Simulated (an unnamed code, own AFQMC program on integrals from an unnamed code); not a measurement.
# CH₄Ge (singlet): quantum Monte Carlo beside coupled cluster at distance Ge1–C2 = 2.139 Å, 6-31G

How near does AFQMC come to the top of the ladder for CH₄Ge (singlet)?

Program: unnamed code, Gaussian basis, and an in-house AFQMC program on its integrals; all values are calculated. Level of theory: 6-31G, frozen cores. These are calculated values, not measurements.

The runs, in order: PBE (unrestricted); r2SCAN (unrestricted); PBE0 (unrestricted); B3LYP (unrestricted); wB97M-V (unrestricted); B2PLYP (unrestricted); CCSD(T) on RHF; CCSDT(Q) on RHF; Phaseless AFQMC, CISD trial on RHF; Free-projection AFQMC, CISD trial on RHF; Free-projection AFQMC, single-determinant trial on RHF; UHF; CCSD(T) on UHF; CCSDT(Q) on UHF; Phaseless AFQMC, CISD trial on UHF; Phaseless AFQMC, first-order trial on UHF; Free-projection AFQMC, CISD trial on UHF; Free-projection AFQMC, single-determinant trial on UHF.

8 further runs of the same task are left out: 8 that didn't finish.

## 1. What is computed

The geometry derives from a PBE0/def2-TZVP stationary point (not a proven minimum). One bond is set to the value named and the two fragments are kept rigid. No spin-orbit coupling is included. The filled d shell of Ge may be among the frozen orbitals whatever the setting's name suggests; the logs give the count.

6 atoms, charge 0, spin multiplicity 1.

Atoms are counted from 1 here; the program's logs count them from 0.

Bond lengths: Ge1–C2 2.139 Å, Ge1–H3 1.544 Å, Ge1–H4 1.540 Å, Ge1–H5 1.540 Å, C2–H6 1.109 Å. Angles: C2–Ge1–H3 120.4°, C2–Ge1–H4 104.4°, C2–Ge1–H5 104.4°, H3–Ge1–H4 109.4°, H3–Ge1–H5 109.4°, H4–Ge1–H5 108.2°, Ge1–C2–H6 108.7°.

## 2. PBE (unrestricted)

Contents of in.yaml:

```yaml
crystal:
  periodic: [false, false, false]
  atoms:
    - {symbol: Ge, position_ang: [0.000000, 0.016485, 0.300100]}
    - {symbol: C, position_ang: [0.000000, -0.161124, -1.831513]}
    - {symbol: H, position_ang: [0.000002, 1.408276, 0.968869]}
    - {symbol: H, position_ang: [1.247538, -0.766552, 0.750444]}
    - {symbol: H, position_ang: [-1.247540, -0.766549, 0.750444]}
    - {symbol: H, position_ang: [0.000001, 0.856738, -2.272852]}
basis:
  gaussian: {orbitals: 6-31G}
magnetization: {spin_polarized: true, initial_magnetization: 0}
hamiltonian: {xc: {name: PBE}}
output: {orbitals: {seedname: orbitals}}
```

Launch:

```console
> dft run in.yaml --threads 1 --pin off --events-out ev --progress --plain --max-ram 1382MiB
```

Output:

```text
Functional definition: PBE
  name "PBE"
  cite "Perdew, Burke & Ernzerhof, Phys. Rev. Lett. 77, 3865 (1996) doi:10.1103/PhysRevLett.77.3865"
  parent pbe
  parameter kappa = 0.804
  parameter beta = 0.06672455060314922
  exchange = pbe_x(kappa = kappa, mu = beta*pi^2/3)
  correlation = pbe_c(beta = beta)
505 factors; integrals over basis functions are off by at most 4.2e-4 eV
mean field evaluation 1: about -57593.2482 eV, gradient 1.7e1 eV
mean field evaluation 2: about -57590.1736 eV, gradient 2.7e1 eV
mean field evaluation 4: about -57594.7188 eV, gradient 1.1e0 eV
mean field evaluation 8: about -57594.7170 eV, gradient 3.2e-2 eV
mean field evaluation 16: about -57594.8383 eV, gradient 7.9e-1 eV
mean field evaluation 32: about -57594.4255 eV, gradient 3.7e0 eV
mean field -57595.06613873 eV, -2116.5796412602 hartree, gradient 2.0e-5 eV, S^2 0.708067; 5 other end points of the search recorded, 0 dependent functions left out
reference -57595.06617484 eV, -2116.5796425873 hartree; 21, 21 occupied and 25, 25 virtual orbitals, 505 factors
Total energy: -57595.06617484 eV, -2116.5796425873 hartree
```

Run time: 4.5 s. Hardware: 1 thread of Arm Neoverse V1, shared host.

From the report: ⟨S²⟩ of the determinant 0.708 (pure singlet: 0.00). The determinant is far from a pure spin state, so its energy mixes those of several spin states (harmless only where they are near-degenerate, as at dissociation).

## 3. r2SCAN (unrestricted)

in.yaml, as its differences from that of step 2:

```diff
@@ -12,3 +12,2 @@
 magnetization: {spin_polarized: true, initial_magnetization: 0}
-hamiltonian: {xc: {name: PBE}}
-output: {orbitals: {seedname: orbitals}}
+hamiltonian: {xc: {name: r2SCAN}}
```

Same command.

Output (excerpt; [...] marks lines left out):

```text
Functional definition: r2SCAN
  name "r2SCAN"
  cite "Furness, Kaplan, Ning, Perdew & Sun, J. Phys. Chem. Lett. 11, 8208 (2020) doi:10.1021/acs.jpclett.0c02405"
  cite "Furness, Kaplan, Ning, Perdew & Sun, J. Phys. Chem. Lett. 11, 9248 (2020) doi:10.1021/acs.jpclett.0c03077"
  parent r2scan
[...]
505 factors; integrals over basis functions are off by at most 4.2e-4 eV
[...]
mean field -57604.26311243 eV, -2116.9176238098 hartree, gradient 1.9e-5 eV, S^2 0.770648; 6 other end points of the search recorded, 0 dependent functions left out
reference -57604.26312452 eV, -2116.9176242540 hartree; 21, 21 occupied and 25, 25 virtual orbitals, 505 factors
Total energy: -57604.26312452 eV, -2116.9176242540 hartree
```

Run time: 13 s. Hardware: 1 thread of Arm Neoverse V1, shared host.

From the report: ⟨S²⟩ of the determinant 0.771 (pure singlet: 0.00). The determinant is far from a pure spin state, so its energy mixes those of several spin states (harmless only where they are near-degenerate, as at dissociation).

## 4. PBE0 (unrestricted)

in.yaml, as its differences from that of step 3:

```diff
@@ -12,2 +12,3 @@
 magnetization: {spin_polarized: true, initial_magnetization: 0}
-hamiltonian: {xc: {name: r2SCAN}}
+hamiltonian: {xc: {name: PBE0}}
+output: {orbitals: {seedname: orbitals}}
```

Launched as before.

Output (excerpt; [...] marks lines left out):

```text
Functional definition: PBE0
  name "PBE0"
  cite "Adamo & Barone, J. Chem. Phys. 110, 6158 (1999) doi:10.1063/1.478522"
  cite "Perdew, Burke & Ernzerhof, Phys. Rev. Lett. 77, 3865 (1996) doi:10.1103/PhysRevLett.77.3865"
  parent pbe
[...]
505 factors; integrals over basis functions are off by at most 4.2e-4 eV
[...]
mean field -57596.90432852 eV, -2116.6471934892 hartree, gradient 1.4e-5 eV, S^2 0.729152; 4 other end points of the search recorded, 0 dependent functions left out
reference -57596.90435467 eV, -2116.6471944501 hartree; 21, 21 occupied and 25, 25 virtual orbitals, 505 factors
Total energy: -57596.90435467 eV, -2116.6471944501 hartree
```

Wall time 4.2 s (1 thread of Arm Neoverse V1, shared host).

From the report: ⟨S²⟩ of the determinant 0.729 (pure singlet: 0.00). The determinant is far from a pure spin state, so its energy mixes those of several spin states (harmless only where they are near-degenerate, as at dissociation).

## 5. B3LYP (unrestricted)

in.yaml, as its differences from that of step 4:

```diff
@@ -12,3 +12,2 @@
 magnetization: {spin_polarized: true, initial_magnetization: 0}
-hamiltonian: {xc: {name: PBE0}}
-output: {orbitals: {seedname: orbitals}}
+hamiltonian: {xc: {name: B3LYP}}
```

Launched as before.

Output (excerpt; [...] marks lines left out):

```text
Functional definition: B3LYP
  name "B3LYP"
  cite "Stephens, Devlin, Chabalowski & Frisch, J. Phys. Chem. 98, 11623 (1994) doi:10.1021/j100096a001"
  cite "Becke, Phys. Rev. A 38, 3098 (1988) doi:10.1103/PhysRevA.38.3098"
  cite "Lee, Yang & Parr, Phys. Rev. B 37, 785 (1988) doi:10.1103/PhysRevB.37.785"
  cite "Vosko, Wilk & Nusair, Can. J. Phys. 58, 1200 (1980) doi:10.1139/p80-159"
[...]
505 factors; integrals over basis functions are off by at most 4.2e-4 eV
[...]
mean field -57606.93123941 eV, -2117.0156756677 hartree, gradient 2.0e-5 eV, S^2 0.679464; 4 other end points of the search recorded, 0 dependent functions left out
reference -57606.93145863 eV, -2117.0156837242 hartree; 21, 21 occupied and 25, 25 virtual orbitals, 505 factors
Total energy: -57606.93145863 eV, -2117.0156837242 hartree
```

It took 4.2 s on 1 thread of Arm Neoverse V1, shared host.

From the report: ⟨S²⟩ of the determinant 0.679 (pure singlet: 0.00). The determinant is far from a pure spin state, so its energy mixes those of several spin states (harmless only where they are near-degenerate, as at dissociation).

## 6. wB97M-V (unrestricted)

in.yaml, as its differences from that of step 5:

```diff
@@ -12,2 +12,3 @@
 magnetization: {spin_polarized: true, initial_magnetization: 0}
-hamiltonian: {xc: {name: B3LYP}}
+hamiltonian: {xc: {name: wB97M-V}}
+output: {orbitals: {seedname: orbitals}}
```

Same command.

Output (excerpt; [...] marks lines left out):

```text
Functional definition: wB97M-V
  name "wB97M-V"
  cite "Mardirossian & Head-Gordon, J. Chem. Phys. 144, 214110 (2016) doi:10.1063/1.4952647"
  cite "Becke, J. Chem. Phys. 107, 8554 (1997) doi:10.1063/1.475007"
  cite "Vydrov & Van Voorhis, J. Chem. Phys. 133, 244103 (2010) doi:10.1063/1.3521275"
  # Of w^i u^j: cxij and so on, Table III.
[...]
  gx(w, u) = 1 - cx + cx01*u + cx10*w
  gss(w, u) = css00 + css04*u^4 + css10*w + css20*w^2 + css43*w^4*u^3
  gos(w, u) = cos00 + cos10*w + (cos20 + cos21*u)*w^2 + (cos60 + cos61*u)*w^6
[...]
      + integral(e_c_pw_mod_opposite_spin*gos(b97_w_opposite, b97_u_opposite)) + vv10(b, c)
505 factors; integrals over basis functions are off by at most 4.2e-4 eV
155 factors; integrals over basis functions are off by at most 4.4e-6 eV
[...]
mean field -57601.26983212 eV, -2116.8076227873 hartree, gradient 2.0e-5 eV, S^2 0.541663; 5 other end points of the search recorded, 0 dependent functions left out
reference -57601.26987353 eV, -2116.8076243094 hartree; 21, 21 occupied and 25, 25 virtual orbitals, 505 factors
Total energy: -57601.26987353 eV, -2116.8076243094 hartree
```

Wall time 23 s (1 thread of Arm Neoverse V1, shared host).

From the report: ⟨S²⟩ of the determinant 0.542 (pure singlet: 0.00). The determinant is far from a pure spin state, so its energy mixes those of several spin states (harmless only where they are near-degenerate, as at dissociation).

## 7. B2PLYP (unrestricted)

in.yaml, as its differences from that of step 6:

```diff
@@ -12,3 +12,3 @@
 magnetization: {spin_polarized: true, initial_magnetization: 0}
-hamiltonian: {xc: {name: wB97M-V}}
-output: {orbitals: {seedname: orbitals}}
+hamiltonian: {xc: {name: B2PLYP}}
+correlation: {electrons: outside_noble_gas}
```

The command is unchanged.

Output (excerpt; [...] marks lines left out):

```text
Functional definition: B2PLYP
  name "B2PLYP"
  cite "Grimme, J. Chem. Phys. 124, 034108 (2006) doi:10.1063/1.2148954"
  cite "Becke, Phys. Rev. A 38, 3098 (1988) doi:10.1103/PhysRevA.38.3098"
  cite "Lee, Yang & Parr, Phys. Rev. B 37, 785 (1988) doi:10.1103/PhysRevB.37.785"
[...]
505 factors; integrals over basis functions are off by at most 4.2e-4 eV
[...]
mean field -57590.87041749 eV, -2116.4254513487 hartree, gradient 2.3e-6 eV, S^2 0.726816; 5 other end points of the search recorded, 0 dependent functions left out
15 core orbitals not correlated: weight in the atoms' cores, before any rotation towards them, 0.997 or more for the frozen orbitals, at most 0.001 for the correlated occupied ones
reference -57590.87055403 eV, -2116.4254563665 hartree; 6, 6 occupied and 25, 25 virtual orbitals, 505 factors
second order -3.95213612 eV of doubles, -0.00000000 eV of singles
Total energy: -57591.93763078 eV, -2116.4646707139 hartree
```

It took 4.5 s on 1 thread of Arm Neoverse V1, shared host.

From the report: ⟨S²⟩ of the determinant 0.727 (pure singlet: 0.00). The determinant is far from a pure spin state, so its energy mixes those of several spin states (harmless only where they are near-degenerate, as at dissociation).

## 8. CCSD(T) on RHF

in.yaml, as its differences from that of step 7:

```diff
@@ -11,4 +11,3 @@
   gaussian: {orbitals: 6-31G}
-magnetization: {spin_polarized: true, initial_magnetization: 0}
-hamiltonian: {xc: {name: B2PLYP}}
-correlation: {electrons: outside_noble_gas}
+magnetization: {spin_polarized: false}
+correlation: {method: ccsd_t, electrons: outside_noble_gas, hamiltonian_folder: ham}
```

The command is unchanged.

Output (excerpt; [...] marks lines left out):

```text
Functional definition: HF
  name "HF"
  cite "Fock, Z. Phys. 61, 126 (1930) doi:10.1007/BF01340294"
  parent pbe
[...]
505 factors; integrals over basis functions are off by at most 4.2e-4 eV
[...]
mean field -57552.63337085 eV, -2115.0202658028 hartree, gradient 2.1e-6 eV, S^2 0.000000; 1 other end points of the search recorded, 0 dependent functions left out; unrestricted orbitals would lower it
determinant -57552.63337085 eV, -2115.0202658028 hartree, with singles and doubles -57556.99703756 eV, -2115.1806275965 hartree
determinant -57549.42347018 eV, -2114.9023041287 hartree, with singles and doubles -57553.63511554 eV, -2115.0570792412 hartree
15 core orbitals not correlated: weight in the atoms' cores, before any rotation towards them, 0.998 or more for the frozen orbitals, at most 0.001 for the correlated occupied ones
reference -57552.63337085 eV, -2115.0202658028 hartree; 6, 6 occupied and 25, 25 virtual orbitals, 505 factors
second order -3.30087750 eV of doubles, -0.00000000 eV of singles
cycle   1  -4.36417333 eV  change   -5.1e-4 eV  update   2.1e-3
[...]
cycle   7  -4.36605719 eV  change   -1.4e-6 eV  update   1.5e-5
perturbative correction -0.09860026 eV, -0.0036234926 hartree
Total energy: -57557.09802830 eV, -2115.1843389378 hartree
```

Run time: 0.99 s. Hardware: 1 thread of Arm Neoverse V1, shared host.

From the report: correlation -4.4647 eV; T1 0.014; largest double amplitude 0.11.

This run also writes the integrals to the folder ham.

## 9. CCSDT(Q) on RHF

in.yaml, as its differences from that of step 8:

```diff
@@ -12,2 +12,2 @@
 magnetization: {spin_polarized: false}
-correlation: {method: ccsd_t, electrons: outside_noble_gas, hamiltonian_folder: ham}
+correlation: {method: ccsdt_q, electrons: outside_noble_gas}
```

Launched as before.

Output (excerpt; [...] marks lines left out):

```text
Functional definition: HF
  name "HF"
  cite "Fock, Z. Phys. 61, 126 (1930) doi:10.1007/BF01340294"
  parent pbe
[...]
906 factors; integrals over basis functions are off by at most 1.3e-7 eV
[...]
mean field -57552.63378273 eV, -2115.0202809392 hartree, gradient 4.6e-6 eV, S^2 0.000000; 1 other end points of the search recorded, 0 dependent functions left out; unrestricted orbitals would lower it
determinant -57552.63378273 eV, -2115.0202809392 hartree, with singles and doubles -57556.99748800 eV, -2115.1806441498 hartree
determinant -57549.42395835 eV, -2114.9023220686 hartree, with singles and doubles -57553.63565304 eV, -2115.0570989937 hartree
15 core orbitals not correlated: weight in the atoms' cores, before any rotation towards them, 0.998 or more for the frozen orbitals, at most 0.001 for the correlated occupied ones
reference -57552.63378273 eV, -2115.0202809392 hartree; 6, 6 occupied and 25, 25 virtual orbitals, 906 factors
second order -3.30095841 eV of doubles, -0.00000000 eV of singles
cycle   1  -3.96345859 eV  change   -6.6e-1 eV  update   8.0e-2
[...]
cycle  22  -4.49153717 eV  change   -8.9e-7 eV  update   6.4e-7
perturbative correction -0.00602434 eV, -0.0002213904 hartree
Total energy: -57557.13134424 eV, -2115.1855632761 hartree
```

It took 5.5 s on 1 thread of Arm Neoverse V1, shared host.

From the report: correlation -4.4976 eV; T1 0.015; largest double amplitude 0.13.

## 10. Phaseless AFQMC, CISD trial on RHF

It reads the integrals that the CCSD(T) run on this determinant wrote.

Launch:

```console
> afqmc ham --method phaseless --trial cisd --walkers 90 --populations 1 --least-time 40 --time-step 0.005 --steps-per-block 50 --equilibration-blocks 28 --max-blocks 300 --target-error 0.00042 --factor-cut 1e-05 --seed 4839 --release-times 0.24,0.51,0.99,1.62,2.4 --release-step 0.03 --release-every 4 --taylor-order 6
```

Output:

```text
orbitals 31  electrons 6 6  factors 259 of 505
reference energy -2115.02026580 Eh
CCSD correlation -0.16044916 Eh in 13 cycles, weight of the determinant in the CISD state 0.8811
energy of the start -2115.180715 Eh
 block  time / (1/Eh)  mean weight  energy / Eh
     1     0.250  0.9991  -2115.178474
     2     0.500  0.9999  -2115.178645
     3     0.750  1.0011  -2115.178715
     4     1.000  1.0005  -2115.179620
     5     1.250  0.9989  -2115.179418
     6     1.500  0.9990  -2115.180234
     7     1.750  1.0003  -2115.182263
     8     2.000  1.0008  -2115.186151
     9     2.250  1.0002  -2115.184640
    10     2.500  0.9992  -2115.183961
    11     2.750  1.0006  -2115.187883
    16     4.000  1.0004  -2115.183509
    21     5.250  0.9992  -2115.184119
    26     6.500  0.9998  -2115.185371
    31     7.750  1.0011  -2115.184665
    36     9.000  1.0003  -2115.183235
    41    10.250  0.9994  -2115.185552
    46    11.500  1.0004  -2115.189886
    51    12.750  0.9988  -2115.188288
    56    14.000  1.0014  -2115.180851
    61    15.250  0.9992  -2115.182553
    66    16.500  1.0013  -2115.181424
    71    17.750  0.9984  -2115.185213
    76    19.000  0.9991  -2115.194062
    81    20.250  1.0002  -2115.181710
    86    21.500  1.0020  -2115.190839
    91    22.750  1.0018  -2115.186575
    96    24.000  1.0001  -2115.189046
   101    25.250  1.0003  -2115.187663
   106    26.500  1.0000  -2115.186759
   111    27.750  1.0002  -2115.186905
   116    29.000  0.9996  -2115.184058
   121    30.250  0.9998  -2115.181821
   126    31.500  1.0004  -2115.182122
   131    32.750  0.9990  -2115.185603
   136    34.000  1.0017  -2115.189877
   141    35.250  1.0019  -2115.186389
   146    36.500  0.9996  -2115.185908
   151    37.750  0.9993  -2115.184824
   156    39.000  0.9999  -2115.186165
   161    40.250  1.0007  -2115.183408
   166    41.500  1.0006  -2115.189552
   171    42.750  0.9947  -2115.175396
   176    44.000  1.0009  -2115.184628
   181    45.250  1.0008  -2115.186647
   186    46.500  1.0003  -2115.185434
   191    47.750  1.0008  -2115.183210
   196    49.000  0.9994  -2115.189125
   201    50.250  1.0002  -2115.187250
   206    51.500  1.0006  -2115.186544
blocks merged  error / Eh  count
     1  0.000224  180
     2  0.000286  90
     4  0.000353  45
     8  0.000413  22
    16  0.000433  11
released: time / (1/Eh)  energy / Eh  error  mean overlap
  0.24  -2115.185470  0.000365  0.9944
  0.51  -2115.185306  0.000337  1.0048
  0.99  -2115.185781  0.000383  0.9890
  1.62  -2115.185196  0.000579  0.9822
  2.40  -2115.186074  0.000650  0.9761
energy -2115.185311 +/- 0.000413 Eh
```

Energy -57557.1245 ± 0.0112 eV. Caveats: constraint bias not in the error.

## 11. Free-projection AFQMC, CISD trial on RHF (settings varied)

It reads the integrals that the CCSD(T) run on this determinant wrote.

Launch:

```console
> afqmc ham --method free --trial cisd --walkers 100 --time-step 0.05 --max-blocks 120 --target-error 0.00084 --factor-cut 1e-05 --seed 5294 --times 0.0,0.5,1.0,2.0,3.0,4.0 --taylor-order 8
```

Output:

```text
orbitals 31  electrons 6 6  factors 259 of 505
reference energy -2115.02026580 Eh
CCSD correlation -0.16044916 Eh in 13 cycles, weight of the determinant in the CISD state 0.8811
repeat  energy at the last time / Eh  error
    10  -2115.186911  0.000480
    20  -2115.186063  0.000482
    30  -2115.185728  0.000421
time / (1/Eh)  energy / Eh  error  mean overlap
  0.00  -2115.180768  0.000257  1.1353
  0.50  -2115.183478  0.000233  1.1431
  1.00  -2115.184548  0.000268  1.1597
  2.00  -2115.185224  0.000295  1.1657
  3.00  -2115.185189  0.000432  1.1871
  4.00  -2115.185578  0.000428  1.1793
energy -2115.185578 +/- 0.000428 Eh
```

Energy -57557.1318 ± 0.0116 eV. Caveats: remainder of the start not in the error.

## 12. Free-projection AFQMC, single-determinant trial on RHF (settings varied)

It reads the integrals that the CCSD(T) run on this determinant wrote.

Launch:

```console
> afqmc ham --method free --trial hf --walkers 2 --time-step 0.08 --max-blocks 120 --target-error 0.00084 --factor-cut 1e-06 --seed 7084 --times 0.0,0.16,0.4,0.8,1.2 --taylor-order 8
```

Output:

```text
orbitals 31  electrons 6 6  factors 303 of 505
reference energy -2115.02026580 Eh
CCSD correlation -0.16044919 Eh in 13 cycles, weight of the determinant in the CISD state 0.8811
Error: the cluster equations did not converge
```

No energy. The run doesn't count as converged.

## 13. UHF

in.yaml, as its differences from that of step 9:

```diff
@@ -11,3 +11,4 @@
   gaussian: {orbitals: 6-31G}
-magnetization: {spin_polarized: false}
-correlation: {method: ccsdt_q, electrons: outside_noble_gas}
+magnetization: {spin_polarized: true, initial_magnetization: 0}
+hamiltonian: {xc: hf}
+output: {orbitals: {seedname: orbitals}}
```

Launch:

```console
> dft run in.yaml --threads 1 --pin off --events-out ev --progress --plain --max-ram 1382MiB
```

Output:

```text
Functional definition: HF
  name "HF"
  cite "Fock, Z. Phys. 61, 126 (1930) doi:10.1007/BF01340294"
  parent pbe
  exchange = exact_x
  correlation = 0
505 factors; integrals over basis functions are off by at most 4.2e-4 eV
mean field evaluation 1: about -57551.9874 eV, gradient 7.7e0 eV
mean field evaluation 2: about -57551.9890 eV, gradient 7.7e0 eV
mean field evaluation 4: about -57552.6232 eV, gradient 1.1e0 eV
mean field evaluation 8: about -57552.6334 eV, gradient 2.3e-2 eV
mean field evaluation 16: about -57553.2228 eV, gradient 1.9e-4 eV
mean field evaluation 32: about -57552.9598 eV, gradient 6.8e-1 eV
mean field evaluation 64: about -57552.9079 eV, gradient 1.0e0 eV
mean field -57553.22277605 eV, -2115.0419260444 hartree, gradient 1.3e-5 eV, S^2 0.784545; 4 other end points of the search recorded, 0 dependent functions left out
reference -57553.22277605 eV, -2115.0419260444 hartree; 21, 21 occupied and 25, 25 virtual orbitals, 505 factors
Total energy: -57553.22277605 eV, -2115.0419260444 hartree
```

Run time: 1.4 s. Hardware: 1 thread of Arm Neoverse V1, shared host.

From the report: ⟨S²⟩ of the determinant 0.785 (pure singlet: 0.00). The determinant is far from a pure spin state, so its energy mixes those of several spin states (harmless only where they are near-degenerate, as at dissociation).

(Continued in part 2 of 2.)
